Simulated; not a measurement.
# Sn2Ir: stress in a strained cell

Sn2Ir is deformed so: zz strain of -1 %. What stress and forces result, by LAPW, PAW and all-electron datasets made for the crystal?

Method: DFT LDA, scalar-relativistic.

## Step 1: The system as given

The structure is cubic, space group Fm-3m (No. 225). The conventional cell has a = 6.338 Å, b = 6.338 Å, c = 6.338 Å, α = 90.00°, β = 90.00°, γ = 90.00°. Sn (site symmetry -43m) has 4 Ir at 2.74 Å in its first shell of neighbours. Around Ir (site symmetry m-3m) lie 8 Sn at 2.74 Å.

Coordinates:

```
CELL_PARAMETERS angstrom
0.00000 3.16900 3.16900
3.16900 0.00000 3.16900
3.16900 3.16900 0.00000
ATOMIC_POSITIONS crystal
Sn 0.25000 0.25000 0.25000
Sn 0.75000 0.75000 0.75000
Ir 0.00000 0.00000 0.00000
```

Atoms are numbered in the order of the input: Sn1, Sn2, Ir3.

## Step 2: The deformed structure

Space group Fm-3m before, I4/mmm after.

## Step 3: Full-potential LAPW

Input file input.yaml:

```yaml
crystal:
  lattice:
    - [0.0, 3.169, 3.13731]
    - [3.169, 0.0, 3.13731]
    - [3.169, 3.169, 0.0]
  atoms:
    - { symbol: Sn, position: [0.25, 0.25, 0.25] }
    - { symbol: Sn, position: [0.75, 0.75, 0.75] }
    - { symbol: Ir, position: [0.0, 0.0, 0.0] }
kpoints:
  mp_grid: { grid: [10, 10, 10] }
  band_path:
    path:
      - [0.0, 0.0, 0.0]
      - [0.0, 0.5, 0.5]
      - [0.25, 0.75, 0.5]
      - [0.0, 0.5, 0.0]
      - [0.0, 0.0, 0.0]
      - [0.5, 0.5, 0.0]
      - [0.3775380063, 0.6224619937, 0.0]
      - [-0.3775380063, 0.3775380063, 0.0]
      - [0.0, 0.0, 0.0]
    npoints: 5
scf:
  occupations: { method: fermi_dirac, width: 0.03 }
hamiltonian:
  xc: lda
  pseudopotentials: { kind: all_electron, lapw: { basis_error: 0.001 } }
output:
  forces: true
  stress: true
  eigenvalues: true
```

On the command line:

```sh
$ dft run input.yaml --threads 1 --pin off --max-ram 4096MiB --backend cpu --events-out ev --progress --plain --runs-dir out
```

Standard output:

```text
LAPW: plane waves up to 8.496 Å⁻¹, error target 1.0e-3 eV per atom; small_component_spin mean_spin; Sn in spheres of 1.362 Å, 22 of its electrons in bands, Dirac shells []; Ir in spheres of 1.373 Å, 41 of its electrons in bands, Dirac shells []
Engine: dft
Pseudopotentials: kind: all_electron
Pseudopotential: Sn, LAPW, valence charge 22, Koelling and Harmon's equation, gaussian nucleus
Pseudopotential: Ir, LAPW, valence charge 41, Koelling and Harmon's equation, gaussian nucleus
Functional definition: SPW92
  exchange = slater_x
  correlation = pw_c
Crystal: 3 atoms, lattice volume = 63.013 Å³
Basis set: ecut = 274.9878975643674 eV, 645 PW (Γ), exchange–correlation at level 2
Bands: 51, of which v1, the nominal top of the filled ones, is band 43 counted from 1 (42 counted from 0)
Symmetry: 16 space group operations
Space group: I4/mmm (ITA 139), of the structure as read, at distance tolerance 4.0e-5 Å
k-points: 102 of 1000
Non-local potential: Sn, projectors of the file, none
Non-local potential: Ir, projectors of the file, none
Initial density: superposition of atomic densities (chi_scale 0.1, normalization cell, long waves kept (reshape's long-wave potential 0.00 eV rms))
Initial wavefunctions: plane waves of lowest kinetic energy (no species holds an atomic orbital)
Functional: x = slater, c = lda
iter 1 solved again at ethr=3.71e-3 eV; its pass at ethr=1.00e-1 eV (dr2=3.16e0 eV) is discarded
SCF iter   1: F=—  HF=-820646.084444 eV  |F-HF|=—  |Δ(HF+E_count)|=         —  Δρ=4.48e-2  dr2=3.16e0  ethr=3.71e-3  ⟨swp⟩=2.0  Hψ=33770  notcnv=0
preconditioner: auto → LDOS  [metal: Δε(μ)=0.007 eV  Ē_g=19.065 eV  σ=0.030 eV  W_gap=0.05  n_scr=26 (ndim 8)  ℏωp=28.5 eV  f_vac=0.062  D(μ)=1.66/eV (n_scr^D=14)  β→1.0]
iter 2 solved again at ethr=1.94e-4 eV; its pass at ethr=3.71e-3 eV (dr2=1.65e-1 eV) is discarded
SCF iter   2: F=—  HF=-820645.185871 eV  |F-HF|=—  |Δ(HF+E_count)|=   8.99e-1  Δρ=1.28e-2  dr2=1.65e-1  ethr=1.94e-4  ⟨swp⟩=2.0  Hψ=26706  notcnv=0
SCF iter   3: F=—  HF=-820645.012673 eV  |F-HF|=—  |Δ(HF+E_count)|=   1.73e-1  Δρ=5.29e-3  dr2=3.66e-2  ethr=1.94e-4  ⟨swp⟩=2.3  Hψ=15746  notcnv=0
SCF iter   4: F=—  HF=-820644.985068 eV  |F-HF|=—  |Δ(HF+E_count)|=         —  Δρ=1.11e-3  dr2=1.09e-3  ethr=4.31e-5  ⟨swp⟩=2.0  Hψ=15533  notcnv=0
the basis was enlarged: its passes take 265.1 KiB over the memory plan, 1 of 1 planned eigensolver slots
SCF iter   5: F=—  HF=-820644.983715 eV  |F-HF|=—  |Δ(HF+E_count)|=   1.35e-3  Δρ=4.32e-4  dr2=5.54e-5  ethr=1.29e-6  ⟨swp⟩=2.0  Hψ=14855  notcnv=0
SCF iter   6: F=—  HF=-820644.983701 eV  |F-HF|=—  |Δ(HF+E_count)|=   1.34e-5  Δρ=1.67e-4  dr2=9.03e-6  ethr=6.52e-8  ⟨swp⟩=2.0  Hψ=14853  notcnv=0
SCF iter   7: F=—  HF=-820644.983699 eV  |F-HF|=—  |Δ(HF+E_count)|=   2.28e-6  Δρ=4.48e-5  dr2=7.94e-7  ethr=1.06e-8  ⟨swp⟩=2.0  Hψ=14853  notcnv=0
SCF iter   8: F=-820644.983699 eV  HF=-820644.983699 eV  |F-HF|=1.34e-8  |Δ(HF+E_count)|=   3.25e-7  Δρ=9.40e-6  dr2=4.92e-8  ethr=9.35e-10  ⟨swp⟩=2.0  Hψ=14853  notcnv=0
SCF 1 converged in 8 iterations: F = -820644.983699 eV  dr2 = 4.92e-8
NSCF: frozen V_eff on 41 k-points
SCF converged after 8 iterations
Free energy (F): -820644.983699 eV
Harris-Foulkes:  -820644.983699 eV  (|F-HF|=1.34e-8)
Internal energy: -820644.978583 eV  (E = F + TS)
E sigma→0 (E₀):  -820644.981141 eV
Entropy (-TS):   -0.005117 eV (-1.706 meV/atom)
Fermi energy:    18.591144 eV
--- Per-component energies (eV) ---
  E_band       = -4541.375481
  E_kinetic    = 901536.428833
  E_xc         = -17907.746258
  E_electrostatic = -1704273.661157  (all electrons and nuclei)
  E_smearing   = -0.005117  (= −TS)
  E_closure    = 0.000000  (closes the sum)
  E_atoms      = -820624.422434  (free atoms, spherical and without spin; not in F)
  Σ components = -820644.983699   (vs F -820644.983699, Δ=0.00e0)
  Basis errors (estimates in eV, not in F): energy 3.6e-4 per atom: plane waves 3.2e-4 (1.7e-4 summed), levels above the bands 6.9e-128, relativity 8.9e-9, radial functions 4.6e-5, core shells 2.9e-7; eigenvalues (radial functions only) 1.6e-6; not estimated: angular momenta, meshes, grids; target (lapw.basis_error) 1.0e-3; muffin-tin radii Sn 1.362 Å, Ir 1.373 Å
--- Forces (eV/Å), atoms counted from 1 ---
  atom   1  Sn    -0.00000000     0.00000000     0.00000000
  atom   2  Sn    -0.00000000     0.00000000     0.00000000
  atom   3  Ir     0.00000000    -0.00000000     0.00000000
  max |Σ_I F_I| component: 2.08e-17 eV/Å
--- Stress (GPa, compression-positive) ---
       -1.097230       0.000000       0.000000
        0.000000      -1.097230       0.000000
        0.000000       0.000000      -0.397134
  P = ⅓ Tr σ = -0.8639 GPa (-8.639 kbar)
--- Band table (eV; the first three rows and the last of 102) ---
  k-point 0: bands = ["-265.2795", "-265.2771", "-265.2771", "-265.2336", "-265.2324", "-110.2307", "-110.2301", "-73.0195", "-66.1598", "-66.1562", "-66.1562", "-66.1553", "-66.1524", "-66.1524", "-37.4417", "-37.4082", "-37.4082", "-37.4070", "-37.3817", "-37.3817", "-37.3805", "-29.8862", "-29.8862", "-29.8770", "-2.8551", "-2.8380", "-2.7246", "-2.7246", "-2.7156", "-2.5558", "-2.5538", "-2.5538", "-2.4167", "-2.4115", "6.9097", "14.1130", "14.1494", "14.1494", "16.2635", "16.4242", "16.4608", "22.1438", "22.1438", "22.3796", "22.4602", "22.6076", "22.6076", "23.1881", "23.1881", "23.2791", "24.3476"]
  k-point 1: bands = ["-265.2795", "-265.2771", "-265.2771", "-265.2336", "-265.2324", "-110.2307", "-110.2301", "-73.0195", "-66.1597", "-66.1561", "-66.1561", "-66.1554", "-66.1525", "-66.1525", "-37.4417", "-37.4082", "-37.4082", "-37.4070", "-37.3817", "-37.3817", "-37.3805", "-29.8863", "-29.8863", "-29.8771", "-2.8445", "-2.8278", "-2.7229", "-2.7203", "-2.7125", "-2.5592", "-2.5577", "-2.5564", "-2.4274", "-2.4229", "7.0350", "13.6316", "14.1919", "14.2129", "16.3756", "16.4117", "16.8328", "20.5262", "21.4989", "21.5484", "22.4936", "22.6976", "22.8010", "23.6074", "23.7542", "23.7643", "25.6867"]
  k-point 2: bands = ["-265.2795", "-265.2771", "-265.2771", "-265.2336", "-265.2324", "-110.2306", "-110.2301", "-73.0195", "-66.1594", "-66.1558", "-66.1558", "-66.1557", "-66.1528", "-66.1528", "-37.4417", "-37.4082", "-37.4082", "-37.4070", "-37.3817", "-37.3817", "-37.3805", "-29.8866", "-29.8863", "-29.8772", "-2.8136", "-2.7983", "-2.7173", "-2.7079", "-2.7018", "-2.5699", "-2.5692", "-2.5652", "-2.4582", "-2.4556", "7.4043", "12.7393", "14.3668", "14.3806", "16.2798", "16.3128", "17.6909", "18.8657", "20.5519", "20.5952", "21.9702", "22.7405", "22.8144", "23.9749", "24.7272", "24.7610", "28.0408"]
  k-point 101: bands = ["-265.2795", "-265.2771", "-265.2771", "-265.2336", "-265.2324", "-110.2304", "-110.2303", "-73.0195", "-66.1603", "-66.1565", "-66.1565", "-66.1547", "-66.1521", "-66.1521", "-37.4417", "-37.4082", "-37.4082", "-37.4070", "-37.3817", "-37.3817", "-37.3805", "-29.8865", "-29.8865", "-29.8787", "-2.8139", "-2.7595", "-2.7197", "-2.6343", "-2.6343", "-2.6324", "-2.6324", "-2.5768", "-2.5408", "-2.4228", "10.3493", "11.4765", "12.1233", "15.6111", "15.6111", "16.0732", "16.0732", "16.4253", "16.5915", "19.8533", "21.9260", "26.7872", "26.7872", "27.0750", "28.1526", "29.4792", "30.0875"]
```

It took 77 s on 1 thread of Arm Neoverse V2, shared host; peak memory 0.85 GiB.

Result: pressure -0.86 GPa; no gap.

## Step 4: PAW with frozen cores

Input file input.yaml:

```yaml
crystal:
  lattice:
    - [0.0, 3.169, 3.13731]
    - [3.169, 0.0, 3.13731]
    - [3.169, 3.169, 0.0]
  atoms:
    - { symbol: Sn, position: [0.25, 0.25, 0.25] }
    - { symbol: Sn, position: [0.75, 0.75, 0.75] }
    - { symbol: Ir, position: [0.0, 0.0, 0.0] }
kpoints:
  mp_grid: { grid: [10, 10, 10] }
scf:
  occupations: { method: fermi_dirac, width: 0.03 }
hamiltonian:
  xc: lda
  pseudopotentials: { kind: paw }
output:
  forces: true
  stress: true
  eigenvalues: true
  efg: { contact_densities: true }
```

On the command line:

```sh
$ dft run input.yaml --threads 1 --pin off --max-ram 4096MiB --backend cpu --events-out ev --progress --plain --runs-dir out
```

Standard output:

```text
Sn, Ir: output.efg is read without spin–orbit coupling, which moves field gradients at and beside such atoms by some per cent and up to a factor of two; PAW files take it under magnetization.noncollinear and magnetization.spin_orbit
Engine: dft
Pseudopotentials: kind: paw
Pseudopotential: Sn, paw, valence charge 14, recommended cutoff 420 eV (normal)
Pseudopotential: Ir, paw, valence charge 17, recommended cutoff 420 eV (normal)
Functional definition: SPW92
  exchange = slater_x
  correlation = pw_c
Crystal: 3 atoms, lattice volume = 63.013 Å³
Basis set: ecut = 420 eV, 1243 PW (Γ)
Bands: 27, of which v1, the nominal top of the filled ones, is band 23 counted from 1 (22 counted from 0)
Symmetry: 16 space group operations
Space group: I4/mmm (ITA 139), of the structure as read, at distance tolerance 4.0e-5 Å
k-points: 102 of 1000
Non-local potential: Sn, projectors of the file, l = 0: 2, l = 1: 2, l = 2: 2, l = 3: 2
Non-local potential: Ir, projectors of the file, l = 0: 3, l = 1: 2, l = 2: 2, l = 3: 1
PAW form: soft (Blöchl's): semilocal exchange-correlation on the pseudo side does not see the compensation charge
PAW frozen core: Sn, regenerated for the run's functional, and the local potential with it (the file was generated under x = pbe(κ = 0.804, μ = 0.2195149727645171), c = pbe(β = 0.06672455060314922))
PAW frozen core: Ir, regenerated for the run's functional, and the local potential with it (the file was generated under x = pbe(κ = 0.804, μ = 0.2195149727645171), c = pbe(β = 0.06672455060314922))
PAW one-centre angular grid: Sn, 590 points (default); XC on 64 Gauss nodes
PAW one-centre angular grid: Ir, 590 points (default); XC on 64 Gauss nodes
Initial density: superposition of atomic densities (neutral atoms: chi_scale 0, normalization atom), corrected by the library's trained network
Initial wavefunctions: pseudopotential atomic-orbital guess
Functional: x = slater, c = lda
SCF iter   1: F=—  HF=-23423.356000 eV  |F-HF|=—  |Δ(HF+E_count)|=         —  Δρ=8.23e-3  dr2=1.79e-2  ethr=1.77e-3  ⟨swp⟩=6.4  Hψ=12054  notcnv=0
preconditioner: auto → LDOS  [metal: Δε(μ)=0.009 eV  Ē_g=16.940 eV  σ=0.030 eV  W_gap=0.07  n_scr=14 (ndim 8)  ℏωp=28.5 eV  f_vac=0.036  D(μ)=1.91/eV (n_scr^D=14)  β→1.0]
SCF iter   2: F=—  HF=-23423.353231 eV  |F-HF|=—  |Δ(HF+E_count)|=   2.77e-3  Δρ=3.35e-3  dr2=5.62e-3  ethr=3.98e-5  ⟨swp⟩=2.0  Hψ=5896  notcnv=0  defer=21
SCF iter   3: F=—  HF=-23423.350116 eV  |F-HF|=—  |Δ(HF+E_count)|=   3.11e-3  Δρ=6.93e-4  dr2=1.70e-4  ethr=1.25e-5  ⟨swp⟩=2.0  Hψ=5058  notcnv=0  defer=21
SCF iter   4: F=—  HF=-23423.350064 eV  |F-HF|=—  |Δ(HF+E_count)|=   5.19e-5  Δρ=9.64e-5  dr2=2.76e-6  ethr=3.77e-7  ⟨swp⟩=2.4  Hψ=4371  notcnv=0  defer=21
SCF iter   5: F=—  HF=-23423.350065 eV  |F-HF|=—  |Δ(HF+E_count)|=   5.57e-7  Δρ=1.28e-5  dr2=9.28e-8  ethr=6.13e-9  ⟨swp⟩=2.0  Hψ=4057  notcnv=0  defer=21
SCF iter   6: F=-23423.350065 eV  HF=-23423.350065 eV  |F-HF|=4.33e-9  |Δ(HF+E_count)|=   2.78e-8  Δρ=2.67e-6  dr2=5.61e-9  ethr=2.06e-10  ⟨swp⟩=3.7  Hψ=10739  notcnv=0
SCF 1 converged in 6 iterations: F = -23423.350065 eV  dr2 = 5.61e-9
SCF converged after 6 iterations
Free energy (F): -23423.350065 eV
Harris-Foulkes:  -23423.350065 eV  (|F-HF|=4.33e-9)
Internal energy: -23423.344952 eV  (E = F + TS)
E sigma→0 (E₀):  -23423.347508 eV
Entropy (-TS):   -0.005113 eV (-1.704 meV/atom)
Fermi energy:    14.655355 eV
--- Per-component energies (eV) ---
  E_band       = -307.697342
  E_kinetic    = 1006.316013
  E_local      = -3250.348463  (includes V_loc(G=0)·N_el)
  E_nonlocal   = 26.467494
  E_hartree    = 1683.662086
  E_xc         = -1025.382573
  E_vxc        = -498.823594  (∫ρ·V_xc dr)
  E_paw        = -16949.505075  (= ΣΔE_a)
  E_vpaw       = -958.635981  (= ΣTr[D̂ρ^β])
  E_aug_tail   = 0.000051  (compensation charges beyond the density's cutoff)
  E_ewald      = -4915.815884
  E_core_change = 1.261399  (= ΣΔE_core)
  E_smearing   = -0.005113  (= −TS)
  E_closure    = 0.000000  (closes the sum)
  Σ components = -23423.350065   (vs F -23423.350065, Δ=0.00e0)
--- Forces (eV/Å), atoms counted from 1 ---
  atom   1  Sn    -0.00000000    -0.00000000     0.00000000
  atom   2  Sn     0.00000000     0.00000000     0.00000000
  atom   3  Ir    -0.00000000    -0.00000000     0.00000000
  max |Σ_I F_I| component: 3.16e-30 eV/Å
--- Stress (GPa, compression-positive) ---
       -1.089320       0.000000       0.000000
        0.000000      -1.089320       0.000000
        0.000000       0.000000      -0.389466
  P = ⅓ Tr σ = -0.8560 GPa (-8.560 kbar)
--- PAW observables at the nuclei: V_zz in 10²¹ V/m², potentials from the cell's mean, atoms counted from 1 ---
  atom   1  Sn V_zz =    +0.398304   η = 0.0000   by run symmetry: allowed
            electrostatic potential = -8179.596790 V   contact ρ = 1231433.169493 e/Å³
  atom   2  Sn V_zz =    +0.398304   η = 0.0000   by run symmetry: allowed
            electrostatic potential = -8179.596790 V   contact ρ = 1231433.169493 e/Å³
  atom   3  Ir V_zz =    +0.472770   η = 0.0000   by run symmetry: allowed
            electrostatic potential = -15786.617260 V   contact ρ = 11123748.886331 e/Å³
--- Band table (eV; the first three rows and the last of 102) ---
  k-point 0: bands = ["-76.9535", "-33.8216", "-33.8216", "-33.8119", "-6.8016", "-6.7839", "-6.6711", "-6.6711", "-6.6617", "-6.5022", "-6.5007", "-6.5007", "-6.3635", "-6.3589", "2.9721", "10.1765", "10.2132", "10.2132", "12.3253", "12.4891", "12.5259", "18.2091", "18.2091", "18.4449", "18.5256", "18.6733", "18.6734"]
  k-point 1: bands = ["-76.9535", "-33.8217", "-33.8216", "-33.8120", "-6.7910", "-6.7738", "-6.6694", "-6.6668", "-6.6586", "-6.5056", "-6.5046", "-6.5032", "-6.3742", "-6.3702", "3.0973", "9.6950", "10.2554", "10.2766", "12.4405", "12.4768", "12.8949", "16.5904", "17.5639", "17.6134", "18.5584", "18.7629", "18.8663"]
  k-point 2: bands = ["-76.9535", "-33.8219", "-33.8216", "-33.8121", "-6.7602", "-6.7443", "-6.6638", "-6.6544", "-6.6479", "-6.5164", "-6.5160", "-6.5119", "-6.4049", "-6.4029", "3.4668", "8.8027", "10.4304", "10.4443", "12.3447", "12.3779", "13.7539", "14.9287", "16.6166", "16.6598", "18.0344", "18.8057", "18.8796"]
  k-point 101: bands = ["-76.9535", "-33.8219", "-33.8219", "-33.8136", "-6.7599", "-6.7056", "-6.6665", "-6.5809", "-6.5809", "-6.5791", "-6.5791", "-6.5238", "-6.4872", "-6.3695", "6.4121", "7.5393", "8.1862", "11.6752", "11.6752", "12.1372", "12.1372", "12.4892", "12.6579", "15.9176", "17.9904", "22.8511", "22.8511"]
```

Wall time 9.3 s (1 thread of Arm Neoverse V2, shared host); peak memory 0.47 GiB.

In short: pressure -0.86 GPa; no gap; Vzz Sn1 0.40 (η = 0.00), Ir3 0.47 (η = 0.00) (10²¹ V/m²).

(Part 1 of 2 ends here.)
